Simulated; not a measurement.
# BN (cubic boron nitride): relaxing cell and atoms and elastic constants

Aim: for BN (cubic boron nitride), 2 runs in a chain (relaxing cell and atoms and elastic constants).

Program: an electronic-structure code. Level of theory: DFT PBE, scalar-relativistic, plane waves, PAW. These are calculated values, not measurements.

**Experimental background.**

The values concern zinc-blende BN, $F\bar{4}3m$. X-ray diffraction on micron-sized single crystals at 295 K and ambient pressure gives $a = 3.6152 \pm 0.0002$ Å [1]. Powder diffraction on material grown at high pressure and temperature gives $3.616 \pm 0.002$ Å [2], in agreement. Zero-point motion expands this light, stiff lattice by roughly 0.01 Å, and warming to room temperature adds much less, so a static calculation should come out smaller by about that amount.

Compression of single crystals in a diamond anvil cell at 295 K, fitted with the Vinet form, gives $B_0 = 395 \pm 2$ GPa and $B_0' = 3.62 \pm 0.05$ [1]. These uncertainties belong to the fit; the absolute accuracy depends mainly on the ruby pressure standard, here the H2005 scale [1]. Brillouin scattering, quoted from earlier work, gives $400 \pm 20$ GPa [1], a looser check that is independent of that scale. Zero-point motion softens the crystal, so the static bulk modulus is higher by a few percent.

The zone-centre TO mode lies at $1053.93 \pm 0.10$ cm$^{-1}$ at room temperature, a Raman value quoted from earlier work [1]. A mixed-phase film about 20 nm thick on diamond shows it near 1053 cm$^{-1}$ [3]. The TO mode Grüneisen parameter, averaged over isotherms from 300 to 723 K, is $1.257 \pm 0.005$ [1].

Two energies associated with LO phonons are not zone-centre frequencies. Electron energy loss without momentum resolution gives 143 meV at room temperature [4]. Phonon replicas of the PF-1 defect emission at 150 K are spaced by $141 \pm 6$ meV, assigned to the LO mode with the help of a calculated phonon density of states [4]. The usual zone-centre LO energy is near 160 meV, so both are better compared with the density of states.

X-ray absorption peaks, quoted from earlier work, lie at 194.5 and 198.0 eV for the B K-edge and at 406.0, 409.0 and 411.0 eV for the N K-edge [2]. Their separations test a core-hole calculation more directly than the absolute energies, which also depend on edge alignment.

Sources

[1] "Equation of state of cubic boron nitride at high pressures and temperatures" (2007, arXiv:cond-mat/0702656)
[2] "Cubic boron nitride: an experimental and theoretical ELNES study" (2001, arXiv:cond-mat/0101290)
[3] "Structural, optical, and thermal properties of BN thin films grown on diamond via pulsed laser deposition" (2023, arXiv:2305.13306)
[4] "Cubic BN optical gap and intragap optically active defects" (2018, arXiv:1806.11446)

Compared below:

“Effect of nanostructuration on compressibility of cubic BN”, 2012, arxiv:1208.3664 quotes, for a bulk crystal of BN at 300 K: bulk modulus 395 ± 2 GPa.

From “Cubic boron nitride: an experimental and theoretical ELNES study”, 2001, arxiv:cond-mat/0101290, for a powder of BN: lattice constant a 3.616 ± 0.002 Å.

The runs below are set against these values where they give the same quantity.

## (1) The structure to begin with

Symmetry: F-43m, No. 216, cubic system. Conventional cell: a = 3.615 Å, b = 3.615 Å, c = 3.615 Å, α = 90.00°, β = 90.00°, γ = 90.00°. B (site symmetry -43m) is surrounded by 4 N at 1.57 Å. N (site symmetry -43m) has 4 B at 1.57 Å as nearest neighbours.

Structure file:

```xyz
2
Lattice="0.0000 1.8075 1.8075 1.8075 0.0000 1.8075 1.8075 1.8075 0.0000" Properties=species:S:1:pos:R:3 pbc="T T T"
B     0.0000    0.0000    0.0000
N     0.9038    0.9038    0.9038
```

## (2) Relaxing cell and atoms: BN (cubic boron nitride), no spin

Input file input.yaml:

```yaml
crystal:
  lattice:
    - [0.0, 1.8075, 1.8075]
    - [1.8075, 0.0, 1.8075]
    - [1.8075, 1.8075, 0.0]
  atoms:
    - { symbol: B, position: [0.0, 0.0, 0.0] }
    - { symbol: "N", position: [0.25, 0.25, 0.25] }
scf:
  occupations: { method: fixed }
output:
  forces: true
  stress: true
  eigenvalues: true
  write_density: true
  write_potential: true
  elf: true
  volumetric_format: npy
hamiltonian:
  xc: pbe
kpoints:
  mp_grid: { grid: [10, 10, 10] }
basis:
  ecutwfc: 600
relax:
  f_tol: 0.002
  max_steps: 60
  cell: { stress_tol: 0.01 }
```

Run with:

```console
> dft run input.yaml --threads 4 --pin off --max-ram 9216MiB --backend cpu --events-out ev --progress --plain --runs-dir out
```

The program printed:

```text
Warning: RAYON_NUM_THREADS=4 ignored (pool sized by the plan → 4); use --threads N
Engine: dft, x86_64-unknown-linux-gnu
Pseudopotentials: kind: paw
Pseudopotential: B, paw, valence charge 3, recommended cutoff 420 eV (normal), B.paw
Pseudopotential: N, paw, valence charge 5, recommended cutoff 420 eV (normal), N.paw
Functional definition: PBE
  parameter kappa = 0.804
  parameter beta = 0.06672455060314922
  exchange = pbe_x(kappa = kappa, mu = beta*pi^2/3)
  correlation = pbe_c(beta = beta)
Crystal: 2 atoms, lattice volume = 11.810 Å³
Basis set: ecut = 600 eV, 411 PW (Γ), exchange–correlation on 48×48×48 points (8 copies of the dense FFT grid, shifted against one another)
Bands: 8, of which v1, the nominal top of the filled ones, is band 4 counted from 1 (3 counted from 0)
Symmetry: 24 space group operations
Space group: F-43m (ITA 216), of the structure as read, at distance tolerance 2.3e-5 Å
k-points: 47 of 1000 (time reversal used)
Non-local potential: B, projectors of the file, l = 0: 2, l = 1: 2, l = 2: 1
Non-local potential: N, projectors of the file, l = 0: 2, l = 1: 2, l = 2: 1
PAW form: soft (Blöchl's): semilocal exchange-correlation on the pseudo side does not see the compensation charge
PAW one-centre angular grid: B, 110 points (default); XC on 64 Gauss nodes
PAW one-centre angular grid: N, 110 points (default); XC on 64 Gauss nodes
Initial density: superposition of atomic densities (neutral atoms: chi_scale 0, normalization atom), corrected by the library's trained network
Initial wavefunctions: pseudopotential atomic-orbital guess
Functional: x = pbe(κ = 0.804, μ = 0.2195149727645171), c = pbe(β = 0.06672455060314922)
SCF iter   1: F=—  HF=-542.281826 eV  |F-HF|=—  |Δ(HF+E_count)|=         —  Δρ=1.84e-3  dr2=1.66e-4  ethr=1.77e-3  ⟨swp⟩=3.9  Hψ=2158  notcnv=0  defer=71
preconditioner: auto → none  [insulator: Δε(μ)=4.474 eV  Ē_g=20.011 eV  n_scr=0 (ndim 8)  ℏωp=30.6 eV  f_vac=0.000  ε∞_Penn≈3.3]
SCF iter   2: F=—  HF=-542.282003 eV  |F-HF|=—  |Δ(HF+E_count)|=   1.77e-4  Δρ=9.24e-4  dr2=2.44e-5  ethr=2.08e-6  ⟨swp⟩=2.0  Hψ=1041  notcnv=0  defer=87
SCF iter   3: F=—  HF=-542.282049 eV  |F-HF|=—  |Δ(HF+E_count)|=   4.60e-5  Δρ=4.32e-4  dr2=5.79e-6  ethr=3.05e-7  ⟨swp⟩=2.2  Hψ=552  notcnv=0  defer=57
iter 4 did not close the SCF: its close was put off for the readings that it lacked (scf_convergence_deferred on its scf_iter line)
SCF iter   4: F=-542.282065 eV  HF=-542.282065 eV  |F-HF|=1.72e-8  |Δ(HF+E_count)|=   1.64e-5  Δρ=2.39e-5  dr2=2.06e-8  ethr=7.24e-8  ⟨swp⟩=2.0  Hψ=564  notcnv=0  defer=73
iter 5 did not close the SCF: its close was put off for the readings that it lacked (scf_convergence_deferred on its scf_iter line)
SCF iter   5: F=-542.282065 eV  HF=-542.282065 eV  |F-HF|=2.31e-9  |Δ(HF+E_count)|=   1.93e-8  Δρ=4.74e-6  dr2=8.04e-10  ethr=2.58e-10  ⟨swp⟩=2.5  Hψ=541  notcnv=0  defer=73
SCF iter   6: F=-542.282065 eV  HF=-542.282065 eV  |F-HF|=7.87e-11  |Δ(HF+E_count)|=   2.48e-9  Δρ=8.14e-7  dr2=2.21e-11  ethr=1.01e-11  ⟨swp⟩=6.2  Hψ=2318  notcnv=0
SCF 1 converged in 6 iterations: F = -542.282065 eV  dr2 = 2.21e-11
relax step   1: F+E_penalty+E_count = -542.28206547 eV  Δ(F+E_penalty+E_count) = +0.000e0 eV  max|allowed force component| = 4.256e-16 eV/Å  Δτ_max = 0.0000 Å  P = +3.052 GPa  Ω = 11.810 Å³  (6 SCF iters, dr2 threshold 1.00e-7 eV, accepted)
Crystal: 2 atoms, lattice volume = 11.865 Å³
Initial density: handed on by an earlier stage of this run
Initial wavefunctions: those handed on with the density
iter 1 solved again at ethr=1.65e-6 eV; its pass at ethr=3.10e-3 eV (dr2=1.32e-4 eV) is discarded
SCF iter   1: F=—  HF=-542.282826 eV  |F-HF|=—  |Δ(HF+E_count)|=         —  Δρ=1.12e-3  dr2=1.29e-4  ethr=1.65e-6  ⟨swp⟩=1.0  Hψ=2412  notcnv=0
preconditioner: auto → none  [insulator: Δε(μ)=4.458 eV  Ē_g=19.943 eV  n_scr=0 (ndim 8)  ℏωp=30.5 eV  f_vac=0.000  ε∞_Penn≈3.3]
SCF iter   2: F=—  HF=-542.282793 eV  |F-HF|=—  |Δ(HF+E_count)|=   3.24e-5  Δρ=4.22e-4  dr2=1.58e-5  ethr=1.61e-6  ⟨swp⟩=2.5  Hψ=576  notcnv=0  defer=71
SCF iter   3: F=—  HF=-542.282790 eV  |F-HF|=—  |Δ(HF+E_count)|=   2.91e-6  Δρ=1.47e-4  dr2=2.27e-6  ethr=1.97e-7  ⟨swp⟩=1.9  Hψ=504  notcnv=0  defer=62
SCF iter   4: F=-542.282790 eV  HF=-542.282790 eV  |F-HF|=1.76e-8  |Δ(HF+E_count)|=   1.24e-7  Δρ=2.25e-5  dr2=2.09e-8  ethr=2.50e-9  ⟨swp⟩=7.8  Hψ=2657  notcnv=0
SCF 2 converged in 4 iterations: F = -542.282790 eV  dr2 = 2.09e-8
relax step   2: F+E_penalty+E_count = -542.28279022 eV  Δ(F+E_penalty+E_count) = -7.247e-4 eV  max|allowed force component| = 1.330e-16 eV/Å  Δτ_max = 0.0000 Å  P = +1.307 GPa  Ω = 11.865 Å³  energy of the carried Pulay correction = -1.340e-5 eV  (4 SCF iters, dr2 threshold 2.00e-7 eV, accepted)
Crystal: 2 atoms, lattice volume = 11.906 Å³
iter 1 solved again at ethr=9.27e-7 eV; its pass at ethr=3.10e-3 eV (dr2=7.42e-5 eV) is discarded
SCF iter   1: F=—  HF=-542.282968 eV  |F-HF|=—  |Δ(HF+E_count)|=         —  Δρ=8.34e-4  dr2=7.25e-5  ethr=9.27e-7  ⟨swp⟩=1.0  Hψ=2413  notcnv=0
preconditioner: auto → none  [insulator: Δε(μ)=4.456 eV  Ē_g=19.894 eV  n_scr=0 (ndim 8)  ℏωp=30.4 eV  f_vac=0.000  ε∞_Penn≈3.3]
SCF iter   2: F=—  HF=-542.282951 eV  |F-HF|=—  |Δ(HF+E_count)|=   1.71e-5  Δρ=3.21e-4  dr2=9.05e-6  ethr=9.06e-7  ⟨swp⟩=2.4  Hψ=567  notcnv=0  defer=11
SCF iter   3: F=—  HF=-542.282950 eV  |F-HF|=—  |Δ(HF+E_count)|=   1.49e-6  Δρ=1.13e-4  dr2=1.33e-6  ethr=1.13e-7  ⟨swp⟩=1.9  Hψ=496  notcnv=0
SCF iter   4: F=-542.282950 eV  HF=-542.282950 eV  |F-HF|=1.13e-8  |Δ(HF+E_count)|=   2.69e-8  Δρ=1.74e-5  dr2=1.26e-8  ethr=2.50e-9  ⟨swp⟩=9.9  Hψ=2653  notcnv=0
SCF 3 converged in 4 iterations: F = -542.282950 eV  dr2 = 1.26e-8
relax step   3: F+E_penalty+E_count = -542.28294957 eV  Δ(F+E_penalty+E_count) = -1.594e-4 eV  max|allowed force component| = 2.001e-16 eV/Å  Δτ_max = 0.0000 Å  P = +0.016 GPa  Ω = 11.906 Å³  energy of the carried Pulay correction = -2.345e-5 eV  (4 SCF iters, dr2 threshold 2.00e-7 eV, accepted)
iter 1 solved again at ethr=3.19e-10 eV; its pass at ethr=3.10e-3 eV (dr2=2.55e-8 eV) is discarded
SCF iter   1: F=—  HF=-542.282948 eV  |F-HF|=—  |Δ(HF+E_count)|=         —  Δρ=1.88e-5  dr2=2.53e-8  ethr=3.19e-10  ⟨swp⟩=1.0  Hψ=2413  notcnv=0
preconditioner: auto → none  [insulator: Δε(μ)=4.462 eV  Ē_g=19.894 eV  n_scr=0 (ndim 8)  ℏωp=30.4 eV  f_vac=0.000  ε∞_Penn≈3.3]
SCF iter   2: F=—  HF=-542.282949 eV  |F-HF|=—  |Δ(HF+E_count)|=   1.01e-6  Δρ=1.06e-5  dr2=5.93e-9  ethr=3.16e-10  ⟨swp⟩=2.0  Hψ=544  notcnv=0
SCF iter   3: F=—  HF=-542.282949 eV  |F-HF|=—  |Δ(HF+E_count)|=   5.91e-9  Δρ=4.09e-6  dr2=1.74e-9  ethr=7.41e-11  ⟨swp⟩=2.6  Hψ=574  notcnv=0
SCF iter   4: F=-542.282949 eV  HF=-542.282949 eV  |F-HF|=6.93e-12  |Δ(HF+E_count)|=  1.69e-10  Δρ=3.25e-7  dr2=3.31e-12  ethr=8.06e-12  ⟨swp⟩=6.0  Hψ=1444  notcnv=0
SCF 4 converged in 4 iterations: F = -542.282949 eV  dr2 = 3.31e-12
relax step   4: F+E_penalty+E_count = -542.28294948 eV  Δ(F+E_penalty+E_count) = +9.223e-8 eV  max|allowed force component| = 1.110e-16 eV/Å  Δτ_max = 0.0000 Å  P = +0.002 GPa  Ω = 11.906 Å³  energy of the carried Pulay correction = -2.357e-5 eV  (4 SCF iters, dr2 threshold 6.45e-10 eV, accepted)
Initial wavefunctions: pseudopotential atomic-orbital guess (no wavefunctions were taken with the density)
iter 1 solved again at ethr=5.82e-9 eV; its pass at ethr=3.10e-3 eV (dr2=4.65e-7 eV) is discarded
SCF iter   1: F=—  HF=-542.282974 eV  |F-HF|=—  |Δ(HF+E_count)|=         —  Δρ=1.23e-5  dr2=1.35e-9  ethr=5.82e-9  ⟨swp⟩=3.0  Hψ=3243  notcnv=0  defer=72
SCF iter   2: F=—  HF=-542.282975 eV  |F-HF|=—  |Δ(HF+E_count)|=   1.01e-6  Δρ=6.26e-6  dr2=3.53e-10  ethr=1.69e-11  ⟨swp⟩=2.3  Hψ=571  notcnv=0  defer=72
SCF iter   3: F=—  HF=-542.282975 eV  |F-HF|=—  |Δ(HF+E_count)|=   2.07e-9  Δρ=5.86e-7  dr2=3.11e-11  ethr=4.42e-12  ⟨swp⟩=2.0  Hψ=564  notcnv=0  defer=72
SCF iter   4: F=-542.282975 eV  HF=-542.282975 eV  |F-HF|=3.41e-13  |Δ(HF+E_count)|=  8.41e-12  Δρ=1.05e-7  dr2=2.57e-13  ethr=1.00e-12  ⟨swp⟩=6.1  Hψ=2219  notcnv=0
SCF 5 converged in 4 iterations: F = -542.282975 eV  dr2 = 2.57e-13
relax step   5: F+E_penalty+E_count = -542.28297487 eV  Δ(F+E_penalty+E_count) = -2.539e-5 eV  max|allowed force component| = 1.677e-16 eV/Å  Δτ_max = 0.0000 Å  P = +0.000 GPa  Ω = 11.906 Å³  stress off target by 3.56e-4 GPa  SCF on the basis re-selected at this cell (its energy is not comparable with the rows above)  (4 SCF iters)
basis re-selected at this cell: Δ(F+E_penalty+E_count) = -2.539e-5 eV, ΔP = -0.001 GPa vs the last step (what re-selecting the basis moved, of the pressure what is left beyond the Pulay correction that the steps carried, after the strain that the cell walked since its last selection, with what the two solves' SCF thresholds leave and, on support functions, any second-order correction that the steps lacked; it is no measure of the basis error at this ecutwfc). This SCF's stress stands 3.56e-4 GPa from its target on what of the cell is left free (relax.cell.stress_tol is 1.00e-2 GPa) and its largest allowed force component is 1.68e-16 eV/Å (relax.f_tol is 2.00e-3 eV/Å): within both
SCF converged after 4 iterations
Free energy (F): -542.282975 eV
Harris-Foulkes:  -542.282975 eV  (|F-HF|=3.41e-13)
Internal energy: -542.282975 eV  (E = F + TS)
E sigma→0 (E₀):  -542.282975 eV
Fermi energy:    11.051423 eV
--- Per-component energies (eV) ---
  E_band       = 25.733147
  E_kinetic    = 185.037801
  E_local      = -176.104686  (includes V_loc(G=0)·N_el)
  E_nonlocal   = 56.622237
  E_hartree    = 49.320110
  E_xc         = -93.301377
  E_vxc        = -116.039275  (∫ρ·V_xc dr)
  E_paw        = -206.436524  (= ΣΔE_a)
  E_vpaw       = -22.423157  (= ΣTr[D̂ρ^β])
  E_aug_tail   = 0.000013  (compensation charges beyond the density's cutoff)
  E_ewald      = -357.420548
  E_smearing   = -0.000000  (= −TS)
  E_closure    = -0.000000  (closes the sum)
  Σ components = -542.282975   (vs F -542.282975, Δ=0.00e0)
--- Forces (eV/Å), atoms counted from 1 ---
  atom   1  B      0.00000000    -0.00000000    -0.00000000
  atom   2  N     -0.00000000    -0.00000000     0.00000000
  max |Σ_I F_I| component: 3.31e-16 eV/Å
--- Stress (GPa, compression-positive) ---
        0.000356       0.000000       0.000000
        0.000000       0.000356       0.000000
        0.000000       0.000000       0.000356
  P = ⅓ Tr σ = 0.0004 GPa (0.004 kbar)
--- Band table (eV; the first three rows and the last of 47) ---
  k-point 0: bands = ["-9.0893", "11.0514", "11.0514", "11.0514", "19.8431", "19.8431", "19.8431", "21.2432"]
  k-point 1: bands = ["-8.8478", "9.7885", "10.7998", "10.7998", "20.0932", "20.2228", "20.2228", "22.0524"]
  k-point 2: bands = ["-8.1370", "7.0891", "10.2334", "10.2334", "20.4389", "21.0106", "21.0106", "23.7297"]
  k-point 46: bands = ["-3.2806", "3.1903", "4.5182", "4.7359", "19.7860", "24.0024", "25.0690", "26.9688"]
--- Relaxed structure (4 steps of the walk, 4 accepted, 1 SCFs on fresh bases) ---
  F+E_penalty+E_count = -542.28297487 eV   max|allowed force component| = 1.677e-16 eV/Å   (the final SCF, on the basis selected at the relaxed cell)
  cell:  # Å, volume = 11.9062 Å³
    - [6.878751092568941e-34, 1.8123755289218504, 1.8123755289218504]
    - [1.8123755289218504, 1.9745555770160036e-33, 1.8123755289218504]
    - [1.8123755289218504, 1.8123755289218504, 1.719588023789197e-33]
  atoms:
    - { symbol: B, position: [-4.106697092112018e-34, 4.195490542752278e-34, 4.328680718712667e-34] }
    - { symbol: N, position: [0.25, 0.25, 0.25] }
```

It took 1.7 s on 4 threads of Intel Xeon Platinum 8375C at 2.90GHz (Ice Lake), shared host; peak memory 0.34 GiB.

Step by step:

```
step  energy from step 1 (eV/cell)  largest force component (eV/Å)  pressure (GPa)  volume (Å³)
   1                        0.0000                          0.0000            3.05        11.81
   2                       -0.0007                          0.0000            1.31        11.86
   3                       -0.0009                          0.0000            0.02        11.91
   4                       -0.0009                          0.0000            0.00        11.91
   5                       -0.0009                          0.0000            0.00        11.91
```

Step 1 is the start. Step 5 repeats the geometry before it on a plane-wave basis chosen anew for that cell, so its energy need not be comparable with the rows above.

Lengths and angles in the start's conventional setting:

|  | before | after | change |
| --- | --- | --- | --- |
| a (Å) | 3.615 | 3.625 | +0.3 % |
| b (Å) | 3.615 | 3.625 | +0.3 % |
| c (Å) | 3.615 | 3.625 | +0.3 % |
| volume (Å³/atom) | 5.91 | 5.95 | +0.8 % |
| shortest distance (Å) | 1.565 | 1.570 | +0.3 % |
| space group (0.01 Å) | F-43m | F-43m | same |

The run keeps the 24 symmetry operations of the start, so it could not have lowered the symmetry.

The maps below are laid out on this run's own conventional cell (a, b, c = 3.625, 3.625, 3.625 Å).

Density in a lattice plane of the grid's cell (edges 3.62 and 3.62 Å, at 0.000 of the third edge), which holds B.

Values in e/Å³, 12 rows by 12 columns:
```
0.54 0.68 0.66 0.43 0.25 0.15 0.11 0.15 0.25 0.43 0.66 0.67
0.63 0.66 0.63 0.52 0.37 0.25 0.20 0.25 0.37 0.52 0.63 0.66
0.39 0.43 0.52 0.56 0.52 0.43 0.39 0.43 0.52 0.56 0.52 0.43
0.20 0.25 0.37 0.52 0.63 0.66 0.63 0.66 0.63 0.52 0.37 0.25
0.11 0.15 0.25 0.43 0.66 0.68 0.54 0.67 0.66 0.43 0.25 0.15
0.09 0.11 0.20 0.39 0.63 0.54 0.22 0.54 0.63 0.39 0.20 0.11
0.11 0.15 0.25 0.43 0.66 0.67 0.54 0.68 0.66 0.43 0.25 0.15
0.20 0.25 0.37 0.52 0.63 0.66 0.63 0.66 0.63 0.52 0.37 0.25
0.39 0.43 0.52 0.56 0.52 0.43 0.39 0.43 0.52 0.56 0.52 0.43
0.63 0.66 0.63 0.52 0.37 0.25 0.20 0.25 0.37 0.52 0.63 0.66
0.54 0.67 0.66 0.43 0.25 0.15 0.11 0.15 0.25 0.43 0.66 0.68
0.22 0.54 0.63 0.39 0.20 0.11 0.09 0.11 0.20 0.39 0.63 0.54
```
Columns run along the first of these edges and rows up along the second, over one cell in 12 and 12 even steps from the bottom left corner. Atoms in the plane (fractional): B at (0.00, 0.00), B at (0.50, 0.50).

ELF in the same plane.

Ten even steps from ' ' (0.00) to '@' (0.67):
```
    ::==****++--::..          ..::--++****==::  
..::++##%%%%**++--::..      ..::--++**%%%%##++::
==++##@@@@@@%%**++--::......::--++**%%@@@@@@##++
++**##@@@@@@%%%%##++==--::--==++##%%%%@@@@@@##**
====**##%%@@@@@@%%##**======**##%%@@@@@@%%##**==
::--==++##%%%%@@@@%%##**++**##%%@@@@%%%%##++==--
....::--++**%%@@@@@@##++==++##@@@@@@%%**++--::..
    ..::--++**%%%%##++--..--++##%%%%**++--::..  
      ..::--++****==::      ::==****++--::..    
        ..::==++++--..      ..::++++==::..      
      ..::--++****==::      ::==****++--::..    
    ..::--++**%%%%##++::..::++##%%%%**++--::..  
....::--++**%%@@@@@@##++==++##@@@@@@%%**++--::..
::--==++##%%%%@@@@@@##**++**##@@@@@@%%%%##++==--
====**##%%@@@@@@%%##**======**##%%@@@@@@%%##**==
++**##%%@@@@%%%%##++==--::--==++##%%%%@@@@%%##**
==++##@@@@@@%%**++--::......::--++**%%@@@@@@##++
..--++##%%%%**++--::..      ..::--++**%%%%##++--
    ::==****++--::..          ..::--++****==::  
    ..::++++==::..              ..::==++++--..  
```
Columns run along the first of these edges and rows up along the second, over one cell in 24 and 20 even steps from the bottom left corner. Atoms in the plane (fractional): B at (0.00, 0.00), B at (0.50, 0.50).

Both are smooth fields of the valence electrons: close to the nuclei they are not physical.

Maxima of ELF outside the ion cores: 0.92 on the B–N line, 0.7 Å from B.

[end of part 1 of 2]
